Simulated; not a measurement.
# Ti2GeC: further runs on the relaxed cell

The task, for Ti2GeC: relax it again with other functionals.

Program: an electronic-structure code. Level of theory: DFT PBE, scalar-relativistic, plane waves, PAW. These are calculated values, not measurements.

1 further run of the same task is left out (set aside as unsound or not needed).

## 1. The starting structure

The structure is hexagonal, space group P6_3/mmc (No. 194). Conventional cell: a = 3.089 Å, b = 3.089 Å, c = 13.016 Å, α = 90.00°, β = 90.00°, γ = 120.00°. Around Ti (site symmetry 3m) lie 3 C at 2.12 Å. Ge (site symmetry -6m2) has 6 Ti at 2.75 Å and 6 Ge at 3.09 Å as nearest neighbours. C (site symmetry -3m) has 6 Ti at 2.12 Å as nearest neighbours.

Coordinates:

```cif
data_structure
_symmetry_space_group_name_H-M 'P 1'
_symmetry_Int_Tables_number 1
_cell_length_a 3.0888
_cell_length_b 3.0888
_cell_length_c 13.0161
_cell_angle_alpha 90.000
_cell_angle_beta 90.000
_cell_angle_gamma 120.000
_cell_volume 107.54
loop_
_atom_site_label
_atom_site_type_symbol
_atom_site_fract_x
_atom_site_fract_y
_atom_site_fract_z
_atom_site_occupancy
Ti1 Ti 0.66667 0.33333 0.58873 1
Ti2 Ti 0.33333 0.66667 0.41127 1
Ti3 Ti 0.33333 0.66667 0.08873 1
Ti4 Ti 0.66667 0.33333 0.91127 1
Ge1 Ge 0.66667 0.33333 0.25000 1
Ge2 Ge 0.33333 0.66667 0.75000 1
C1 C 0.00000 0.00000 0.50000 1
C2 C 0.00000 0.00000 0.00000 1
```

It goes back to an entry of the Materials Project.

It is the result of an earlier relaxation at this level (volume 13.44 Å³/atom; gap on the mesh: none (metal)).

## 2. Relaxing with PBEsol

input.yaml reads:

```yaml
crystal:
  lattice:
    - [3.0887516055, 0.0, 0.0]
    - [-1.5443758028, 2.6749373564, 0.0]
    - [0.0, 0.0, 13.0160594767]
  atoms:
    - { symbol: Ti, position: [0.6666666667, 0.3333333333, 0.5887272087] }
    - { symbol: Ti, position: [0.3333333333, 0.6666666667, 0.4112727913] }
    - { symbol: Ti, position: [0.3333333333, 0.6666666667, 0.0887272087] }
    - { symbol: Ti, position: [0.6666666667, 0.3333333333, 0.9112727913] }
    - { symbol: Ge, position: [0.6666666667, 0.3333333333, 0.25] }
    - { symbol: Ge, position: [0.3333333333, 0.6666666667, 0.75] }
    - { symbol: C, position: [0.0, 0.0, 0.5] }
    - { symbol: C, position: [0.0, 0.0, 0.0] }
basis:
  ecutwfc: 420
kpoints:
  mp_grid: { grid: [15, 15, 4] }
hamiltonian:
  xc: pbesol
scf:
  occupations: { method: gaussian, width: 0.1 }
output:
  forces: true
  stress: true
  eigenvalues: true
relax:
  adjacent_minimum: "off"
  f_tol: 0.005
  max_steps: 50
  cell: { stress_tol: 0.05 }
```

The run is started by

```
$ dft run input.yaml --threads 2 --pin off --max-ram 5120MiB --backend cpu --events-out ev --progress --plain --runs-dir out
```

The log of the run:

```text
Warning: RAYON_NUM_THREADS=2 ignored (pool sized by the plan → 2); use --threads N
Engine: dft, x86_64-unknown-linux-gnu
Pseudopotentials: kind: paw
Pseudopotential: Ti, paw, valence charge 12, recommended cutoff 420 eV (normal), Ti.paw
Pseudopotential: Ge, paw, valence charge 14, recommended cutoff 420 eV (normal), Ge.paw
Pseudopotential: C, paw, valence charge 4, recommended cutoff 420 eV (normal), C.paw
Functional definition: PBEsol
  exchange = pbesol_x
  correlation = pbesol_c
Crystal: 8 atoms, lattice volume = 107.542 Å³
Basis set: ecut = 420 eV, 2083 PW (Γ), exchange–correlation on 48×48×180 points (8 copies of the dense FFT grid, shifted against one another)
Bands: 51, of which v1, the nominal top of the filled ones, is band 42 counted from 1 (41 counted from 0)
Symmetry: 24 space group operations
Space group: P63/mmc (ITA 194), of the structure as read, at distance tolerance 4.8e-5 Å
k-points: 81 of 900
Non-local potential: Ti, projectors of the file, l = 0: 3, l = 1: 2, l = 2: 3, l = 3: 1
Non-local potential: Ge, projectors of the file, l = 0: 2, l = 1: 2, l = 2: 3, l = 3: 1
Non-local potential: C, projectors of the file, l = 0: 2, l = 1: 2, l = 2: 1
PAW form: soft (Blöchl's): semilocal exchange-correlation on the pseudo side does not see the compensation charge
PAW frozen core: Ti, regenerated for the run's functional, and the local potential with it (the file was generated under x = pbe(κ = 0.804, μ = 0.2195149727645171), c = pbe(β = 0.06672455060314922))
PAW frozen core: Ge, regenerated for the run's functional, and the local potential with it (the file was generated under x = pbe(κ = 0.804, μ = 0.2195149727645171), c = pbe(β = 0.06672455060314922))
PAW frozen core: C, regenerated for the run's functional, and the local potential with it (the file was generated under x = pbe(κ = 0.804, μ = 0.2195149727645171), c = pbe(β = 0.06672455060314922))
PAW one-centre angular grid: Ti, 590 points (default); XC on 64 Gauss nodes
PAW one-centre angular grid: Ge, 590 points (default); XC on 64 Gauss nodes
PAW one-centre angular grid: C, 110 points (default); XC on 64 Gauss nodes
Initial density: superposition of atomic densities (neutral atoms: chi_scale 0, normalization atom), corrected by the library's trained network
Initial wavefunctions: pseudopotential atomic-orbital guess
Functional: x = pbesol(κ = 0.804, μ = 0.12345679012345678), c = pbesol(β = 0.046)
SCF iter   1: F=—  HF=-18903.172100 eV  |F-HF|=—  |Δ(HF+E_count)|=         —  Δρ=5.26e-3  dr2=2.69e-2  ethr=1.77e-3  ⟨swp⟩=5.1  Hψ=15670  notcnv=0
preconditioner: auto → Kerker (q_TF=auto, 2.618 Å⁻¹)  [metal: Δε(μ)=0.001 eV  Ē_g=13.690 eV  σ=0.100 eV  W_gap=0.01  n_scr=40 (ndim 8)  ℏωp=25.8 eV  f_vac=0.000  D(μ)=4.17/eV (n_scr^D=40)]
SCF iter   2: F=—  HF=-18903.164496 eV  |F-HF|=—  |Δ(HF+E_count)|=   7.60e-3  Δρ=2.64e-3  dr2=8.81e-3  ethr=3.20e-5  ⟨swp⟩=2.5  Hψ=6606  notcnv=0
SCF iter   3: F=—  HF=-18903.162344 eV  |F-HF|=—  |Δ(HF+E_count)|=   2.15e-3  Δρ=6.88e-4  dr2=1.72e-3  ethr=1.05e-5  ⟨swp⟩=2.0  Hψ=5181  notcnv=0
SCF iter   4: F=—  HF=-18903.162054 eV  |F-HF|=—  |Δ(HF+E_count)|=   2.90e-4  Δρ=2.58e-4  dr2=3.34e-4  ethr=2.05e-6  ⟨swp⟩=2.0  Hψ=5786  notcnv=0
SCF iter   5: F=—  HF=-18903.161967 eV  |F-HF|=—  |Δ(HF+E_count)|=   8.67e-5  Δρ=9.43e-5  dr2=1.29e-5  ethr=3.98e-7  ⟨swp⟩=2.0  Hψ=6001  notcnv=0
SCF iter   6: F=—  HF=-18903.161910 eV  |F-HF|=—  |Δ(HF+E_count)|=   5.70e-5  Δρ=3.38e-5  dr2=1.69e-6  ethr=1.54e-8  ⟨swp⟩=2.0  Hψ=5209  notcnv=0
SCF iter   7: F=—  HF=-18903.161910 eV  |F-HF|=—  |Δ(HF+E_count)|=   2.75e-7  Δρ=9.00e-6  dr2=1.21e-7  ethr=2.02e-9  ⟨swp⟩=2.0  Hψ=5143  notcnv=0
SCF iter   8: F=-18903.161910 eV  HF=-18903.161910 eV  |F-HF|=5.82e-9  |Δ(HF+E_count)|=   2.51e-8  Δρ=2.12e-6  dr2=8.13e-9  ethr=1.19e-10  ⟨swp⟩=8.6  Hψ=14668  notcnv=0
SCF 1 converged in 8 iterations: F = -18903.161910 eV  dr2 = 8.13e-9
relax step   1: F+E_penalty+E_count = -18903.16190963 eV  Δ(F+E_penalty+E_count) = +0.000e0 eV  max|allowed force component| = 1.164e-1 eV/Å  Δτ_max = 0.0000 Å  P = -5.449 GPa  Ω = 107.542 Å³  (8 SCF iters, dr2 threshold 1.00e-7 eV, accepted)
Crystal: 8 atoms, lattice volume = 102.765 Å³
Basis set: ecut = 420 eV, 1987 PW (Γ), exchange–correlation on 48×48×180 points (8 copies of the dense FFT grid, shifted against one another)
Initial density: handed on by an earlier stage of this run
Initial wavefunctions: those handed on with the density
iter 1 solved again at ethr=4.46e-5 eV; its pass at ethr=3.10e-3 eV (dr2=3.75e-2 eV) is discarded
SCF iter   1: F=—  HF=-18903.218834 eV  |F-HF|=—  |Δ(HF+E_count)|=         —  Δρ=4.80e-3  dr2=3.84e-2  ethr=4.46e-5  ⟨swp⟩=1.2  Hψ=20993  notcnv=0
preconditioner: auto → Kerker (q_TF=auto, 2.638 Å⁻¹)  [metal: Δε(μ)=0.015 eV  Ē_g=13.826 eV  σ=0.100 eV  W_gap=0.08  n_scr=40 (ndim 8)  ℏωp=26.4 eV  f_vac=0.000  D(μ)=3.96/eV (n_scr^D=40)]
SCF iter   2: F=—  HF=-18903.212812 eV  |F-HF|=—  |Δ(HF+E_count)|=   6.02e-3  Δρ=2.01e-3  dr2=9.28e-3  ethr=4.46e-5  ⟨swp⟩=2.0  Hψ=5067  notcnv=0
SCF iter   3: F=—  HF=-18903.211231 eV  |F-HF|=—  |Δ(HF+E_count)|=   1.58e-3  Δρ=6.66e-4  dr2=1.31e-3  ethr=1.10e-5  ⟨swp⟩=2.0  Hψ=4939  notcnv=0
SCF iter   4: F=—  HF=-18903.210945 eV  |F-HF|=—  |Δ(HF+E_count)|=   2.86e-4  Δρ=1.53e-4  dr2=4.14e-5  ethr=1.56e-6  ⟨swp⟩=2.0  Hψ=5338  notcnv=0
SCF iter   5: F=—  HF=-18903.210863 eV  |F-HF|=—  |Δ(HF+E_count)|=   8.18e-5  Δρ=7.33e-5  dr2=8.24e-6  ethr=4.93e-8  ⟨swp⟩=2.0  Hψ=6139  notcnv=0
SCF iter   6: F=—  HF=-18903.210861 eV  |F-HF|=—  |Δ(HF+E_count)|=   2.27e-6  Δρ=3.19e-5  dr2=1.09e-6  ethr=9.81e-9  ⟨swp⟩=2.0  Hψ=6201  notcnv=0
SCF iter   7: F=-18903.210861 eV  HF=-18903.210861 eV  |F-HF|=3.58e-8  |Δ(HF+E_count)|=   2.57e-7  Δρ=6.50e-6  dr2=6.60e-8  ethr=9.52e-10  ⟨swp⟩=5.9  Hψ=15248  notcnv=0
SCF 2 converged in 7 iterations: F = -18903.210861 eV  dr2 = 6.60e-8
relax step   2: F+E_penalty+E_count = -18903.21086073 eV  Δ(F+E_penalty+E_count) = -4.895e-2 eV  max|allowed force component| = 2.555e-1 eV/Å  Δτ_max = 0.0224 Å  P = +1.593 GPa  Ω = 102.765 Å³  energy of the carried Pulay correction = +3.325e-3 eV  (7 SCF iters, dr2 threshold 8.00e-7 eV, accepted)
Crystal: 8 atoms, lattice volume = 104.132 Å³
Basis set: ecut = 420 eV, 2023 PW (Γ), exchange–correlation on 48×48×180 points (8 copies of the dense FFT grid, shifted against one another)
iter 1 solved again at ethr=8.12e-6 eV; its pass at ethr=3.10e-3 eV (dr2=6.82e-3 eV) is discarded
SCF iter   1: F=—  HF=-18903.225270 eV  |F-HF|=—  |Δ(HF+E_count)|=         —  Δρ=1.78e-3  dr2=7.05e-3  ethr=8.12e-6  ⟨swp⟩=1.1  Hψ=18321  notcnv=0
preconditioner: auto → Kerker (q_TF=auto, 2.632 Å⁻¹)  [metal: Δε(μ)=0.004 eV  Ē_g=13.826 eV  σ=0.100 eV  W_gap=0.02  n_scr=40 (ndim 8)  ℏωp=26.2 eV  f_vac=0.000  D(μ)=4.09/eV (n_scr^D=40)]
SCF iter   2: F=—  HF=-18903.224446 eV  |F-HF|=—  |Δ(HF+E_count)|=   8.25e-4  Δρ=1.01e-3  dr2=2.94e-3  ethr=8.12e-6  ⟨swp⟩=1.2  Hψ=4149  notcnv=0
SCF iter   3: F=—  HF=-18903.223840 eV  |F-HF|=—  |Δ(HF+E_count)|=   6.06e-4  Δρ=2.02e-4  dr2=1.37e-4  ethr=3.50e-6  ⟨swp⟩=2.0  Hψ=5038  notcnv=0
SCF iter   4: F=—  HF=-18903.223726 eV  |F-HF|=—  |Δ(HF+E_count)|=   1.13e-4  Δρ=8.06e-5  dr2=7.22e-6  ethr=1.63e-7  ⟨swp⟩=2.0  Hψ=5371  notcnv=0
iter 5 did not close the SCF: its close was put off for the readings that it lacked (scf_convergence_deferred on its scf_iter line)
SCF iter   5: F=-18903.223725 eV  HF=-18903.223725 eV  |F-HF|=3.69e-7  |Δ(HF+E_count)|=   1.21e-6  Δρ=2.16e-5  dr2=2.96e-7  ethr=8.59e-9  ⟨swp⟩=2.0  Hψ=6259  notcnv=0
SCF iter   6: F=-18903.223725 eV  HF=-18903.223725 eV  |F-HF|=9.63e-8  |Δ(HF+E_count)|=   9.98e-8  Δρ=7.88e-6  dr2=6.87e-8  ethr=3.53e-10  ⟨swp⟩=3.0  Hψ=14967  notcnv=0
SCF 3 converged in 6 iterations: F = -18903.223725 eV  dr2 = 6.87e-8
relax step   3: F+E_penalty+E_count = -18903.22372491 eV  Δ(F+E_penalty+E_count) = -1.286e-2 eV  max|allowed force component| = 1.570e-2 eV/Å  Δτ_max = 0.0150 Å  P = -0.177 GPa  Ω = 104.132 Å³  energy of the carried Pulay correction = +2.358e-3 eV  (6 SCF iters, dr2 threshold 8.00e-7 eV, accepted)
[... 11 lines left out ...]
relax step   4: F+E_penalty+E_count = -18903.22398447 eV  Δ(F+E_penalty+E_count) = -2.596e-4 eV  max|allowed force component| = 5.986e-3 eV/Å  Δτ_max = 0.0005 Å  P = -0.046 GPa  Ω = 104.059 Å³  energy of the carried Pulay correction = +2.409e-3 eV  (6 SCF iters, dr2 threshold 2.10e-7 eV, accepted)
[... 11 lines left out ...]
relax step   5: F+E_penalty+E_count = -18903.22400393 eV  Δ(F+E_penalty+E_count) = -1.946e-5 eV  max|allowed force component| = 4.321e-4 eV/Å  Δτ_max = 0.0002 Å  P = -0.002 GPa  Ω = 104.039 Å³  energy of the carried Pulay correction = +2.423e-3 eV  (6 SCF iters, dr2 threshold 2.24e-9 eV, accepted)
Initial wavefunctions: pseudopotential atomic-orbital guess (no wavefunctions were taken with the density)
iter 1 solved again at ethr=1.18e-8 eV; its pass at ethr=3.10e-3 eV (dr2=9.89e-6 eV) is discarded
SCF iter   1: F=—  HF=-18903.221913 eV  |F-HF|=—  |Δ(HF+E_count)|=         —  Δρ=7.65e-5  dr2=1.14e-6  ethr=1.18e-8  ⟨swp⟩=3.5  Hψ=25284  notcnv=0
preconditioner: auto → Kerker (q_TF=auto, 2.633 Å⁻¹)  [metal: Δε(μ)=0.005 eV  Ē_g=13.821 eV  σ=0.100 eV  W_gap=0.03  n_scr=40 (ndim 8)  ℏωp=26.3 eV  f_vac=0.000  D(μ)=4.06/eV (n_scr^D=40)]
SCF iter   2: F=—  HF=-18903.221838 eV  |F-HF|=—  |Δ(HF+E_count)|=   7.48e-5  Δρ=4.13e-5  dr2=2.83e-7  ethr=1.36e-9  ⟨swp⟩=2.0  Hψ=5944  notcnv=0
SCF iter   3: F=—  HF=-18903.221838 eV  |F-HF|=—  |Δ(HF+E_count)|=   2.60e-7  Δρ=1.15e-5  dr2=2.29e-8  ethr=3.36e-10  ⟨swp⟩=2.0  Hψ=5045  notcnv=0
SCF iter   4: F=—  HF=-18903.221838 eV  |F-HF|=—  |Δ(HF+E_count)|=   1.08e-8  Δρ=1.59e-6  dr2=2.27e-9  ethr=2.72e-11  ⟨swp⟩=2.0  Hψ=6225  notcnv=0
SCF iter   5: F=—  HF=-18903.221838 eV  |F-HF|=—  |Δ(HF+E_count)|=  5.53e-10  Δρ=4.37e-7  dr2=2.16e-10  ethr=2.70e-12  ⟨swp⟩=2.0  Hψ=6132  notcnv=0
SCF iter   6: F=-18903.221838 eV  HF=-18903.221838 eV  |F-HF|=3.64e-12  |Δ(HF+E_count)|=  3.27e-11  Δρ=7.55e-8  dr2=6.20e-12  ethr=1.00e-12  ⟨swp⟩=4.5  Hψ=11759  notcnv=0
SCF 6 converged in 6 iterations: F = -18903.221838 eV  dr2 = 6.20e-12
relax step   6: F+E_penalty+E_count = -18903.22183814 eV  Δ(F+E_penalty+E_count) = +2.166e-3 eV  max|allowed force component| = 3.121e-4 eV/Å  Δτ_max = 0.0000 Å  P = -0.023 GPa  Ω = 104.039 Å³  stress off target by 2.69e-2 GPa  SCF on the basis re-selected at this cell (its energy is not comparable with the rows above)  (6 SCF iters)
basis re-selected at this cell: Δ(F+E_penalty+E_count) = +2.166e-3 eV, ΔP = -0.021 GPa vs the last step (what re-selecting the basis moved, of the pressure what is left beyond the Pulay correction that the steps carried, after the strain that the cell walked since its last selection, with what the two solves' SCF thresholds leave and, on support functions, any second-order correction that the steps lacked; it is no measure of the basis error at this ecutwfc). This SCF's stress stands 2.69e-2 GPa from its target on what of the cell is left free (relax.cell.stress_tol is 5.00e-2 GPa) and its largest allowed force component is 3.12e-4 eV/Å (relax.f_tol is 5.00e-3 eV/Å): within both
SCF converged after 6 iterations
Free energy (F): -18903.221838 eV
Harris-Foulkes:  -18903.221838 eV  (|F-HF|=3.64e-12)
Internal energy: -18903.201527 eV  (E = F + TS)
E sigma→0 (E₀):  -18903.211682 eV
Entropy (-TS):   -0.020312 eV (-2.539 meV/atom)
Fermi energy:    14.413715 eV
--- Per-component energies (eV) ---
  E_band       = -660.476930
  E_kinetic    = 1501.621762
  E_local      = -7165.548713  (includes V_loc(G=0)·N_el)
  E_nonlocal   = 924.169008
  E_hartree    = 3070.744230
  E_xc         = -641.267571
  E_vxc        = -746.259709  (∫ρ·V_xc dr)
  E_paw        = -8235.107139  (= ΣΔE_a)
  E_vpaw       = -1315.948985  (= ΣTr[D̂ρ^β])
  E_aug_tail   = 0.001167  (compensation charges beyond the density's cutoff)
  E_ewald      = -8360.249882
  E_core_change = 2.435611  (= ΣΔE_core)
  E_smearing   = -0.020312  (= −TS)
  E_closure    = -0.000000  (closes the sum)
  Σ components = -18903.221838   (vs F -18903.221838, Δ=0.00e0)
--- Forces (eV/Å), atoms counted from 1 ---
  atom   1  Ti    -0.00000000     0.00000000    -0.00031205
  atom   2  Ti     0.00000000    -0.00000000     0.00031205
  atom   3  Ti     0.00000000    -0.00000000    -0.00031205
  atom   4  Ti    -0.00000000     0.00000000     0.00031205
  atom   5  Ge    -0.00000000     0.00000000    -0.00000000
  atom   6  Ge     0.00000000    -0.00000000     0.00000000
  atom   7  C     -0.00000000     0.00000000     0.00000000
  atom   8  C     -0.00000000     0.00000000    -0.00000000
  max |Σ_I F_I| component: 8.33e-17 eV/Å
--- Stress (GPa, compression-positive) ---
       -0.021390       0.000000       0.000000
        0.000000      -0.021390      -0.000000
        0.000000      -0.000000      -0.026923
  P = ⅓ Tr σ = -0.0232 GPa (-0.232 kbar)
--- Band table (eV; the first three rows and the last of 81) ---
  k-point 0: bands = ["-42.1012", "-42.1009", "-42.0287", "-42.0284", "-18.7464", "-18.7365", "-18.3535", "-18.3428", "-18.2840", "-18.2840", "-18.2839", "-18.2839", "-18.2345", "-18.2345", "-18.2344", "-18.2344", "-10.0173", "-10.0173", "-10.0172", "-10.0172", "-9.8927", "-9.8925", "-9.8877", "-9.8877", "-9.8876", "-9.8876", "2.2287", "2.9654", "3.0324", "4.1197", "8.2973", "9.5607", "11.0265", "11.7931", "11.7931", "11.8316", "11.8316", "12.4856", "14.3983", "14.8556", "14.9457", "14.9457", "15.0032", "15.0032", "15.7090", "15.7090", "15.9529", "15.9529", "16.6953", "16.6953", "16.7875"]
  k-point 1: bands = ["-42.1011", "-42.1009", "-42.0286", "-42.0284", "-18.7450", "-18.7380", "-18.3519", "-18.3443", "-18.2840", "-18.2840", "-18.2839", "-18.2839", "-18.2345", "-18.2345", "-18.2344", "-18.2344", "-10.0172", "-10.0172", "-10.0172", "-10.0172", "-9.8926", "-9.8926", "-9.8877", "-9.8877", "-9.8876", "-9.8876", "2.2808", "2.6781", "3.3649", "4.0089", "8.4446", "9.2970", "11.3076", "11.7986", "11.7986", "11.8259", "11.8259", "12.2915", "14.4905", "14.8058", "14.9543", "14.9543", "14.9950", "14.9950", "15.7411", "15.7411", "15.9129", "15.9129", "16.7103", "16.7103", "16.7751"]
  k-point 2: bands = ["-42.1010", "-42.1010", "-42.0285", "-42.0285", "-18.7415", "-18.7415", "-18.3481", "-18.3481", "-18.2839", "-18.2839", "-18.2839", "-18.2839", "-18.2345", "-18.2345", "-18.2345", "-18.2345", "-10.0172", "-10.0172", "-10.0172", "-10.0172", "-9.8926", "-9.8926", "-9.8876", "-9.8876", "-9.8876", "-9.8876", "2.4339", "2.4339", "3.7257", "3.7257", "8.8268", "8.8268", "11.8121", "11.8121", "11.8121", "11.8121", "11.8306", "11.8306", "14.6674", "14.6674", "14.9748", "14.9748", "14.9748", "14.9748", "15.8232", "15.8232", "15.8232", "15.8232", "16.7439", "16.7439", "16.7439"]
  k-point 80: bands = ["-42.0073", "-42.0073", "-42.0071", "-42.0071", "-18.6197", "-18.6197", "-18.6139", "-18.6139", "-18.6132", "-18.6132", "-18.4587", "-18.4587", "-18.3661", "-18.3661", "-18.3642", "-18.3642", "-9.9830", "-9.9830", "-9.9809", "-9.9809", "-9.9150", "-9.9150", "-9.9115", "-9.9115", "-9.8419", "-9.8419", "4.5893", "4.5893", "7.6042", "7.6042", "10.0830", "10.0830", "10.3704", "10.3704", "10.6853", "10.6853", "11.5803", "11.5803", "11.7468", "11.7468", "12.2892", "12.2892", "14.4416", "14.4416", "15.4990", "15.4990", "16.6238", "16.6238", "16.7501", "16.7501", "17.0958"]
--- Relaxed structure (5 steps of the walk, 5 accepted, 1 SCFs on fresh bases) ---
  F+E_penalty+E_count = -18903.22183814 eV   max|allowed force component| = 3.121e-4 eV/Å   (the final SCF, on the basis selected at the relaxed cell)
  cell:  # Å, volume = 104.0388 Å³
    - [3.053539878462862, 2.8538544703083525e-11, -1.2509254500266231e-34]
    - [-1.5267699392561456, 2.644443106203416, -4.5787049292997566e-35]
    - [-5.271424231442135e-34, -6.149994936682491e-34, 12.884202732355766]
  atoms:
    - { symbol: Ti, position: [0.6666666666666665, 0.33333333333333326, 0.5892454618163412] }
    - { symbol: Ti, position: [0.33333333333333326, 0.6666666666666666, 0.41075453818365887] }
    - { symbol: Ti, position: [0.33333333333333326, 0.6666666666666666, 0.0892454618163411] }
    - { symbol: Ti, position: [0.6666666666666665, 0.33333333333333326, 0.910754538183659] }
    - { symbol: Ge, position: [0.6666666666666665, 0.33333333333333326, 0.25000000000000006] }
    - { symbol: Ge, position: [0.33333333333333326, 0.6666666666666666, 0.75] }
    - { symbol: C, position: [1.3259151651022099e-33, 1.0574862991514539e-34, 0.5000000000000001] }
    - { symbol: C, position: [1.5065435314920681e-33, 9.749873665180643e-36, -4.9197447911985247e-20] }
```

Wall time 85 s (2 threads of Intel Xeon Platinum 8259CL at 2.50GHz (Skylake/Cascade Lake), shared host); peak memory 0.72 GiB.

Step by step:

```
step  energy from step 1 (eV/cell)  largest force component (eV/Å)  pressure (GPa)  volume (Å³)
   1                        0.0000                          0.1164           -5.45       107.54
   2                       -0.0490                          0.2555            1.59       102.76
   3                       -0.0618                          0.0157           -0.18       104.13
   4                       -0.0621                          0.0060           -0.05       104.06
   5                       -0.0621                          0.0004            0.00       104.04
   6                       -0.0599                          0.0003           -0.02       104.04
```

Step 1 is the start. Step 6 repeats the geometry before it on a plane-wave basis chosen anew for that cell, so its energy need not be comparable with the rows above.

|  | before | after | change |
| --- | --- | --- | --- |
| a (Å) | 3.089 | 3.054 | -1.1 % |
| b (Å) | 3.089 | 3.054 | -1.1 % |
| c (Å) | 13.016 | 12.884 | -1.0 % |
| volume (Å³/atom) | 13.44 | 13.00 | -3.3 % |
| shortest distance (Å) | 2.125 | 2.105 | -0.9 % |
| space group (0.01 Å) | P6_3/mmc | P6_3/mmc | same |

The run keeps the 24 symmetry operations of the start, so it could not have lowered the symmetry.

(Part 1 of 4 ends here.)
